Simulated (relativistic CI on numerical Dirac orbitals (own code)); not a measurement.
# Er XLVII (Er⁴⁶⁺): levels and lines

Aim: the low levels of Er⁴⁶⁺, their labels and the strongest lines; runs with one setting changed show what the result hangs on.

The numbers are computed with relativistic CI on numerical Dirac orbitals (own code) version 4 (Dirac-Coulomb-Breit CI, KLI orbitals optimised for each configuration, model QED (radiative potential, 1s self-energy scaled to tabulated hydrogen-like ionisation energies)), except any that are marked as measured or tabulated.

## (1) The atom as given

```
ion                       : Er⁴⁶⁺ (Er XLVII)
nuclear charge            : 68
electrons                 : 22
isotope                   : A = 166
first configuration typed : [Ar] 3d4
```

Outer shells as boxes (Hund's rule):

first configuration typed
```
[Ar] core
3d [↑ ][↑ ][↑ ][↑ ][  ]
```

## (2) The main run

Settings of the run:

```ini
atom Er  Z=68  charge=46  electrons=22
nucleus A=166  rms_radius_fm=5.2516
hamiltonian dirac-coulomb  breit=on  qed=on  c_scale=1
orbitals kli  potential=per-configuration
slater_scale 1
correlation none
mixing on
configurations
  [Ar] 3d4
  [Ne] 3s2 3p5 3d5
  [Ne] 3s 3p6 3d5
  [Ar] 3d3 4s
  [Ar] 3d3 4p
  [Ar] 3d3 4d
  [Ne] 3s2 3p5 3d4 4s
  [Ar] 3d3 4f
  [Ne] 3s 3p6 3d4 4s
  [Ne] 3p6 3d5 4p
  [Ne] 3p6 3d6
  [Ne] 3p5 3d7
  [Ne] 3p5 3d6 4s
  [Ne] 3p6 3d5 4s
  [Ne] 3p5 3d5 4s2
  [Ar] 3d2 4s2
  [Ar] 3d 4s2 4p
  [Ar] 3d 4s2 4d
end
```

The run is started by

```
python run_levels.py task.json out
```

task.json lists these runs, among others, and the program works through them in turn.

The program writes no log. Results of the run, from its result record (rounded, main fields):

```text
status: converged
levels [i, E_cm, J2, conf, term, w_term, jj, w_jj, g, tau_s, breit_cm, qed_cm]:
  - [0, 0, 0, "3s2 3p6 3d4", "3P", 0.5881, "3d3/2^4", 0.9813, "-", "-", 0, 0]
  - [1, 323660.11, 2, "3s2 3p6 3d4", "5D", 0.6039, "3d3/2^3 3d5/2", 0.9831, 1.492, 1.153e-06, -1.04e+04, 1038]
  - [2, 413732.27, 8, "3s2 3p6 3d4", "3F", 0.2903, "3d3/2^3 3d5/2", 0.9796, 1.072, "-", -2.023e+04, 1037]
  - [3, 428327.2, 4, "3s2 3p6 3d4", "5D", 0.4222, "3d3/2^3 3d5/2", 0.8954, 1.234, 4.597e-05, -1.529e+04, 1122]
  - [4, 455969.62, 6, "3s2 3p6 3d4", "3F", 0.292, "3d3/2^3 3d5/2", 0.9202, 1.143, 0.0009834, -1.599e+04, 1094]
  - [5, 715119.3, 0, "3s2 3p6 3d4", "5D", 0.6532, "3d3/2^2 3d5/2^2", 0.9722, "-", 4.106e-07, -1.886e+04, 2041]
  - [6, 726707.86, 4, "3s2 3p6 3d4", "5D", 0.455, "3d3/2^2 3d5/2^2", 0.9175, 1.218, 6.206e-07, -2.069e+04, 1976]
  - [7, 734385.68, 8, "3s2 3p6 3d4", "3H", 0.3983, "3d3/2^2 3d5/2^2", 0.9698, 1.147, 1.119e-06, -2.886e+04, 2075]
  - [8, 750331.46, 6, "3s2 3p6 3d4", "5D", 0.478, "3d3/2^2 3d5/2^2", 0.9073, 1.152, 1.126e-06, -2.458e+04, 2052]
  - [9, 779143.69, 10, "3s2 3p6 3d4", "3H", 0.6756, "3d3/2^2 3d5/2^2", 0.9983, 1.078, 2.189e-06, -3.346e+04, 2056]
  - [10, 800246.32, 12, "3s2 3p6 3d4", "1I", 0.5097, "3d3/2^2 3d5/2^2", 0.9917, 1.072, 0.01093, -4.002e+04, 2067]
  - [11, 814261.74, 2, "3s2 3p6 3d4", "3P", 0.4312, "3d3/2^2 3d5/2^2", 0.9452, 1.106, 9.94e-07, -2.285e+04, 2079]
  - [12, 842528.19, 8, "3s2 3p6 3d4", "3G", 0.5641, "3d3/2^2 3d5/2^2", 0.977, 1.028, 5.454e-06, -3.221e+04, 2065]
  - [13, 844317.27, 6, "3s2 3p6 3d4", "3F", 0.4428, "3d3/2^2 3d5/2^2", 0.9605, 1.084, 1.508e-06, -2.719e+04, 2017]
  - [14, 857652.84, 4, "3s2 3p6 3d4", "3D", 0.3329, "3d3/2^2 3d5/2^2", 0.9611, 1.089, 3.603e-06, -2.708e+04, 2061]
  - [15, 952835.42, 4, "3s2 3p6 3d4", "3F", 0.4807, "3d3/2^2 3d5/2^2", 0.9436, 0.9851, 7.156e-07, -2.244e+04, 2078]
  - [16, 987835.13, 8, "3s2 3p6 3d4", "3F", 0.6477, "3d3/2^2 3d5/2^2", 0.9193, 1.196, 2.316e-06, -2.804e+04, 2130]
  - [17, 1079716.5, 4, "3s2 3p6 3d4", "3P", 0.3808, "3d3/2^2 3d5/2^2", 0.9062, 1.164, 8.316e-06, -2.305e+04, 2134]
  - [18, 1134403.7, 8, "3s2 3p6 3d4", "5D", 0.319, "3d3/2 3d5/2^3", 0.906, 1.142, 4.843e-07, -3.598e+04, 3005]
  - [19, 1142698, 6, "3s2 3p6 3d4", "3F", 0.444, "3d3/2 3d5/2^3", 0.9604, 1.171, 4.238e-07, -3.306e+04, 3045]
  - [20, 1175567.4, 0, "3s2 3p6 3d4", "3P", 0.6226, "3d3/2^2 3d5/2^2", 0.6294, "-", 1.233e-06, -2.29e+04, 2410]
  - [21, 1182368.2, 2, "3s2 3p6 3d4", "3D", 0.541, "3d3/2 3d5/2^3", 0.96, 0.9493, 3.299e-07, -2.988e+04, 3033]
  - [22, 1182985.1, 10, "3s2 3p6 3d4", "3G", 0.6752, "3d3/2 3d5/2^3", 0.9981, 1.137, 8.727e-07, -4.353e+04, 3091]
  - [23, 1187864.3, 12, "3s2 3p6 3d4", "3H", 0.5097, "3d3/2 3d5/2^3", 0.9917, 1.076, 1.024e-06, -4.823e+04, 3093]
  - [24, 1250902.5, 4, "3s2 3p6 3d4", "3F", 0.484, "3d3/2 3d5/2^3", 0.9191, 1.056, 5.014e-07, -3.41e+04, 3049]
  - [25, 1264665.2, 6, "3s2 3p6 3d4", "3D", 0.3636, "3d3/2 3d5/2^3", 0.9758, 1.087, 7.031e-07, -3.733e+04, 3051]
  - [26, 1340648.7, 0, "3s2 3p6 3d4", "1S", 0.7769, "3d3/2 3d5/2^3", 0.5614, "-", 1.077e-06, -2.977e+04, 2827]
  - [27, 1376094.5, 6, "3s2 3p6 3d4", "3F", 0.6569, "3d3/2 3d5/2^3", 0.996, 1.056, 8.37e-07, -3.405e+04, 3075]
  - [28, 1381787.1, 2, "3s2 3p6 3d4", "3P", 0.9047, "3d3/2 3d5/2^3", 0.981, 1.417, 5.54e-07, -2.842e+04, 3054]
  - [29, 1384006.6, 8, "3s2 3p6 3d4", "1G", 0.6857, "3d3/2 3d5/2^3", 0.9571, 1.042, 6.525e-07, -3.762e+04, 3061]
  - [30, 1416848.7, 4, "3s2 3p6 3d4", "1D", 0.6518, "3d3/2 3d5/2^3", 0.8246, 1.107, 7.628e-07, -3.308e+04, 3042]
  - [31, 1593370.5, 8, "3s2 3p6 3d4", "3F", 0.4733, "3d5/2^4", 0.9645, 1.156, 3.164e-07, -4.582e+04, 4084]
  - [32, 1680750, 4, "3s2 3p6 3d4", "1D", 0.3825, "3d5/2^4", 0.8909, 1.072, 3.061e-07, -4.054e+04, 3985]
  - [33, 1878858.2, 0, "3s2 3p6 3d4", "1S", 0.501, "3d5/2^4", 0.8786, "-", 2.302e-07, -3.431e+04, 3931]
  - [34, 2494076, 8, "3s2 3p5 3d5", "5D*", 0.3368, "3p3/2^3 3d5/2", 0.8585, 1.397, 1.462e-10, -2.7e+04, -3012]
  - [35, 2551074.1, 4, "3s2 3p5 3d5", "3P*", 0.2455, "3p3/2^3 3d5/2", 0.9315, 1.327, 1.236e-10, -2.215e+04, -3099]
  - [36, 2611221.7, 6, "3s2 3p5 3d5", "3D*", 0.2723, "3p3/2^3 3d5/2", 0.8698, 1.373, 1.628e-10, -2.351e+04, -3023]
  - [37, 2793233.8, 8, "3s2 3p5 3d5", "7P*", 0.4137, "3p3/2^3 3d3/2^3 3d5/2^2", 0.7705, 1.373, 8.321e-11, -3.458e+04, -2099]
  - [38, 2847491.9, 6, "3s2 3p5 3d5", "5P*", 0.2051, "3p3/2^3 3d3/2^3 3d5/2^2", 0.8704, 1.343, 7.389e-11, -3.318e+04, -2091]
  - [39, 2854976.5, 2, "3s2 3p5 3d5", "3D*", 0.3634, "3p3/2^3 3d5/2", 0.9032, 0.8563, 8.609e-13, -2.152e+04, -3062]
  - [40, 2873943.6, 10, "3s2 3p5 3d5", "5F*", 0.35, "3p3/2^3 3d3/2^3 3d5/2^2", 0.9499, 1.262, 7.818e-11, -3.95e+04, -2100]
  - [41, 2879729.3, 12, "3s2 3p5 3d5", "5G*", 0.4008, "3p3/2^3 3d3/2^3 3d5/2^2", 0.9337, 1.205, 1.209e-10, -4.583e+04, -2084]
  - [42, 2884150.1, 4, "3s2 3p5 3d5", "3F*", 0.2458, "3p3/2^3 3d3/2^3 3d5/2^2", 0.9524, 1.133, 2.379e-11, -3.23e+04, -2116]
  - [43, 2894979.4, 2, "3s2 3p5 3d5", "5P*", 0.4371, "3p3/2^3 3d3/2^3 3d5/2^2", 0.9184, 1.7, 5.239e-11, -3.139e+04, -2076]
  - [44, 2920304.1, 6, "3s2 3p5 3d5", "5D*", 0.2947, "3p3/2^3 3d3/2^3 3d5/2^2", 0.9475, 1.275, 2.331e-11, -3.347e+04, -2100]
  - "... 155 more rows left out ..."
lines, the strongest and those to the lowest levels [upper, lower, type, S_au, A_per_s, branching]:
  - [1, 0, "M1", 2.844, 8.67e+05, 1]
  - [3, 1, "M1", 3.492, 2.16e+04, 0.993]
  - [5, 1, "M1", 1.505, 2.436e+06, 1]
  - [6, 1, "M1", 3.706, 1.309e+06, 0.8123]
  - [7, 2, "M1", 8.066, 7.97e+05, 0.8919]
  - [9, 2, "M1", 3.812, 4.561e+05, 0.9982]
  - [12, 2, "M1", 0.01936, 4574, 0.02495]
  - [13, 2, "M1", 1.708, 5.254e+05, 0.7922]
  - [14, 1, "M1", 0.07796, 6.404e+04, 0.2307]
  - [20, 1, "M1", 0.01974, 3.293e+05, 0.4059]
  - [75, 2, "E1", 0.227, 1.237e+12, 0.9516]
  - [111, 9, "E1", 0.1923, 7.991e+11, 0.7928]
  - [112, 10, "E1", 0.252, 8.731e+11, 0.8915]
  - [125, 10, "E1", 0.1912, 8.716e+11, 0.861]
  - [142, 16, "E1", 0.1293, 9.168e+11, 0.8404]
  - [144, 23, "E1", 0.1667, 5.16e+11, 0.8729]
  - [150, 22, "E1", 0.1559, 6.008e+11, 0.7907]
  - [156, 22, "E1", 0.1687, 9.03e+11, 0.7657]
  - [159, 23, "E1", 0.2403, 1.096e+12, 0.8218]
  - [172, 31, "E1", 0.1432, 9.576e+11, 0.8173]
  - [174, 3, "E1", 0.05676, 1.644e+12, 0.3993]
  - [174, 4, "E1", 0.05504, 1.563e+12, 0.3796]
  - [175, 2, "E1", 0.1417, 3.101e+12, 0.661]
  - [175, 4, "E1", 0.05787, 1.229e+12, 0.262]
  - [177, 7, "E1", 0.0652, 1.259e+12, 0.4827]
  - [178, 9, "E1", 0.06572, 9.831e+11, 0.4666]
  - [179, 7, "E1", 0.04715, 6.018e+11, 0.3156]
  - [179, 9, "E1", 0.08689, 1.073e+12, 0.5628]
  - [180, 10, "E1", 0.1645, 1.703e+12, 0.8507]
  - [185, 12, "E1", 0.09475, 1.452e+12, 0.7508]
  - [192, 7, "E1", 0.04663, 1.11e+12, 0.351]
  - [193, 10, "E1", 0.2484, 3.639e+12, 0.7202]
  - [193, 16, "E1", 0.06119, 7.841e+11, 0.1552]
  - [195, 23, "E1", 0.0548, 4.483e+11, 0.9925]
  - [197, 9, "E1", 0.09024, 1.678e+12, 0.3914]
  - [197, 16, "E1", 0.08888, 1.426e+12, 0.3327]
n_levels_all: 2375
total_energy [Ha]: -11298.914855
configurations [conf, odd, states, E_av_cm, breit_Ha, qed_Ha, corr_Ha]:
  - ["3s2 3p6 3d4", 0, 210, 1.00519e+06, 11.71, 8.581, "-"]
  - ["3s2 3p5 3d5", 1, 1512, 4.10196e+06, 11.61, 8.568, "-"]
  - ["3s 3p6 3d5", 0, 504, 6.88358e+06, 11.64, 8.459, "-"]
  - ["3s2 3p6 3d3 4s", 0, 240, 1.34409e+07, 11.68, 8.63, "-"]
  - ["3s2 3p6 3d3 4p", 1, 720, 1.44917e+07, 11.7, 8.59, "-"]
  - ["3s2 3p6 3d3 4d", 0, 1200, 1.5706e+07, 11.66, 8.585, "-"]
  - ["3s2 3p5 3d4 4s", 1, 2520, 1.64623e+07, 11.58, 8.616, "-"]
  - ["3s2 3p6 3d3 4f", 1, 1680, 1.66746e+07, 11.63, 8.585, "-"]
  - ["3s 3p6 3d4 4s", 0, 840, 1.92603e+07, 11.61, 8.506, "-"]
  - ["3p6 3d5 4p", 1, 1512, 2.61852e+07, 11.56, 8.343, "-"]
  - ["3p6 3d6", 0, 210, 1.28452e+07, 11.58, 8.336, "-"]
  - ["3p5 3d7", 1, 720, 1.59216e+07, 11.49, 8.324, "-"]
  - ["3p5 3d6 4s", 1, 2520, 2.8166e+07, 11.45, 8.369, "-"]
  - ["3p6 3d5 4s", 0, 504, 2.5164e+07, 11.55, 8.382, "-"]
  - "... 4 more rows left out ..."
radial 3s2 3p6 3d4 [Ha, bohr]: {"<r^-3>(3d)": 497.71, "<r^1>(3d)": 0.18737, "<r^2>(3d)": 0.040669, "<r^4>(3d)": 0.0027785, "F2(3d,3d)": 2.4866, "F4(3d,3d)": 1.6067, "zeta(3d)": 0.71529}
radial 3s2 3p5 3d5 [Ha, bohr]: {"<r^-3>(3p)": 3069.6, "<r^1>(3p)": 0.21005, "<r^2>(3p)": 0.051078, "<r^4>(3p)": 0.0039999, "zeta(3p)": 5.3321, "<r^-3>(3d)": 496.09, "<r^1>(3d)": 0.18763, "<r^2>(3d)": 0.040786, "<r^4>(3d)": 0.0027951, "F2(3d,3d)": 2.4827, "F4(3d,3d)": 1.604, "F2(3p,3d)": 2.1461, "G1(3p,3d)": 2.2792, "G3(3p,3d)": 1.5238, "zeta(3d)": 0.709}
ionisation_energy [eV]: 3916.11
```

Run time: 1.3 s. Hardware: 1 thread of Arm Neoverse V2, shared host.

Lowest levels:

```tsv
level	energy (cm⁻¹)	LS purity (%)	jj purity (%)	radiative lifetime (s)
3d4 [3d3/2^4] J=0	0.0	59	98	-
3d4 [3d3/2^3 3d5/2] J=1	323660	60	98	1.2e-06
3d4 [3d3/2^3 3d5/2] J=4	413732	29	98	-
3d4 [3d3/2^3 3d5/2] J=2	428327	42	90	4.6e-05
3d4 [3d3/2^3 3d5/2] J=3	455970	29	92	0.00098
3d4 [3d3/2^2 3d5/2^2] J=0	715119	65	97	4.1e-07
3d4 [3d3/2^2 3d5/2^2] J=2	726708	46	92	6.2e-07
3d4 [3d3/2^2 3d5/2^2] J=4	734386	40	97	1.1e-06
3d4 [3d3/2^2 3d5/2^2] J=3	750331	48	91	1.1e-06
3d4 [3d3/2^2 3d5/2^2] J=5	779144	68	100	2.2e-06
3d4 [3d3/2^2 3d5/2^2] J=6	800246	51	99	0.011
3d4 [3d3/2^2 3d5/2^2] J=1	814262	43	95	9.9e-07
3d4 [3d3/2^2 3d5/2^2] J=4 (ii)	842528	56	98	5.5e-06
3d4 [3d3/2^2 3d5/2^2] J=3 (ii)	844317	44	96	1.5e-06
```

Where the configurations lie:

```tsv
configuration	levels among the lowest 60	parity	lowest (eV)	highest (eV)
3d4	34	even	0.00	232.95
3p5 3d5	26	odd	309.23	392.22
```

The strongest allowed lines among the lowest 200 of 2375 levels, ranked by gA:

```tsv
upper	lower	wavelength (nm)	A (1/s)
3p5 3d5 [3p1/2 3p3/2^4 3d3/2^3 3d5/2^2] J=5° (ii)	3d4 [3d3/2^2 3d5/2^2] J=6	2.325	3.64e+12
3p5 3d5 [3p1/2 3p3/2^4 3d3/2^3 3d5/2^2] J=6°	3d4 [3d3/2^2 3d5/2^2] J=6	2.469	1.7e+12
3p5 3d5 [3p1/2 3p3/2^4 3d5/2] J=3°	3d4 [3d3/2^3 3d5/2] J=4	2.365	3.1e+12
3p5 3d5 [3p1/2 3p3/2^4 3d3/2^3 3d5/2^2] J=4° (iii)	3d4 [3d3/2^2 3d5/2^2] J=5	2.296	1.68e+12
3p5 3d5 [3p1/2 3p3/2^4 3d3/2^3 3d5/2^2] J=4° (ii)	3d4 [3d3/2^2 3d5/2^2] J=4 (ii)	2.449	1.45e+12
3p5 3d5 [3p1/2 3p3/2^4 3d3/2^3 3d5/2^2] J=4° (iii)	3d4 [3d3/2^2 3d5/2^2] J=4 (iii)	2.412	1.43e+12
3p5 3d5 [3p3/2^3 3d3/2 3d5/2^4] J=5° (iv)	3d4 [3d3/2 3d5/2^3] J=6	3.431	1.1e+12
3p5 3d5 [3p1/2 3p3/2^4 3d3/2^3 3d5/2^2] J=5°	3d4 [3d3/2^2 3d5/2^2] J=5	2.461	1.07e+12
3p5 3d5 [3p3/2^3 3d3/2^2 3d5/2^3] J=6° (v)	3d4 [3d3/2^2 3d5/2^2] J=6	3.556	8.73e+11
3p5 3d5 [3p3/2^3 3d3/2^3 3d5/2^2] J=4° (vi)	3d4 [3d3/2^3 3d5/2] J=4	3.457	1.24e+12
```

## (3) Correlation estimate p86

Settings: those of step 2 with these lines changed.

```diff
@@ -5,3 +5,3 @@
 slater_scale 1
-correlation none
+correlation p86
 mixing on
```

Result record:

```text
status: converged
levels [i, E_cm, J2, conf, term, w_term, w_jj]:
  - [0, 0, 0, "3s2 3p6 3d4", "3P", 0.5881, 0.9813]
  - [1, 323659.2, 2, "3s2 3p6 3d4", "5D", 0.6039, 0.9831]
  - [2, 413731.5, 8, "3s2 3p6 3d4", "3F", 0.2903, 0.9796]
  - [3, 428326.88, 4, "3s2 3p6 3d4", "5D", 0.4222, 0.8954]
  - [4, 455969.64, 6, "3s2 3p6 3d4", "3F", 0.292, 0.9202]
  - [5, 715119.62, 0, "3s2 3p6 3d4", "5D", 0.6532, 0.9722]
  - [6, 726707.19, 4, "3s2 3p6 3d4", "5D", 0.455, 0.9175]
  - [7, 734384.19, 8, "3s2 3p6 3d4", "3H", 0.3983, 0.9698]
  - [8, 750331.04, 6, "3s2 3p6 3d4", "5D", 0.478, 0.9073]
  - [9, 779141.98, 10, "3s2 3p6 3d4", "3H", 0.6756, 0.9983]
  - [10, 800243.84, 12, "3s2 3p6 3d4", "1I", 0.5097, 0.9917]
  - [11, 814262.49, 2, "3s2 3p6 3d4", "3P", 0.4312, 0.9452]
  - "... 188 more rows left out ..."
n_levels_all: 2375
total_energy [Ha]: -11300.608287
configurations [conf, odd, states, E_av_cm, breit_Ha, qed_Ha, corr_Ha]:
  - ["3s2 3p6 3d4", 0, 210, 1.00519e+06, 11.71, 8.581, -1.693]
  - ["3s2 3p5 3d5", 1, 1512, 4.10478e+06, 11.61, 8.568, -1.681]
  - ["3s 3p6 3d5", 0, 504, 6.88793e+06, 11.64, 8.459, -1.674]
  - ["3s2 3p6 3d3 4s", 0, 240, 1.34544e+07, 11.68, 8.63, -1.632]
  - ["3s2 3p6 3d3 4p", 1, 720, 1.45059e+07, 11.7, 8.59, -1.629]
  - ["3s2 3p6 3d3 4d", 0, 1200, 1.57206e+07, 11.66, 8.585, -1.627]
  - ["3s2 3p5 3d4 4s", 1, 2520, 1.64789e+07, 11.58, 8.616, -1.618]
  - ["3s2 3p6 3d3 4f", 1, 1680, 1.66909e+07, 11.63, 8.585, -1.619]
  - ["3s 3p6 3d4 4s", 0, 840, 1.92784e+07, 11.61, 8.506, -1.611]
  - ["3p6 3d5 4p", 1, 1512, 2.62078e+07, 11.56, 8.343, -1.59]
  - ["3p6 3d6", 0, 210, 1.28533e+07, 11.58, 8.336, -1.657]
  - ["3p5 3d7", 1, 720, 1.59314e+07, 11.49, 8.324, -1.649]
  - ["3p5 3d6 4s", 1, 2520, 2.81899e+07, 11.45, 8.369, -1.584]
  - ["3p6 3d5 4s", 0, 504, 2.5186e+07, 11.55, 8.382, -1.593]
  - "... 4 more rows left out ..."
ionisation_energy [eV]: 3918.09
```

Wall time 1.3 s (1 thread of Arm Neoverse V2, shared host).

How the levels moved (cm⁻¹, from the main run's lowest level):

```tsv
level	main run	shift
3d4 [3d3/2^3 3d5/2] J=1	323660	-0.9
3d4 [3d3/2^3 3d5/2] J=4	413732	-0.8
3d4 [3d3/2^3 3d5/2] J=2	428327	-0.3
3d4 [3d3/2^3 3d5/2] J=3	455970	+0.0
3d4 [3d3/2^2 3d5/2^2] J=0	715119	+0.3
3d4 [3d3/2^2 3d5/2^2] J=2	726708	-0.7
3d4 [3d3/2^2 3d5/2^2] J=4	734386	-1.5
3d4 [3d3/2^2 3d5/2^2] J=3	750331	-0.4
3d4 [3d3/2^2 3d5/2^2] J=5	779144	-1.7
3d4 [3d3/2^2 3d5/2^2] J=6	800246	-2.5
3d4 [3d3/2^2 3d5/2^2] J=1	814262	+0.8
3d4 [3d3/2^2 3d5/2^2] J=4 (ii)	842528	+0.5
```

[end of part 1 of 2]
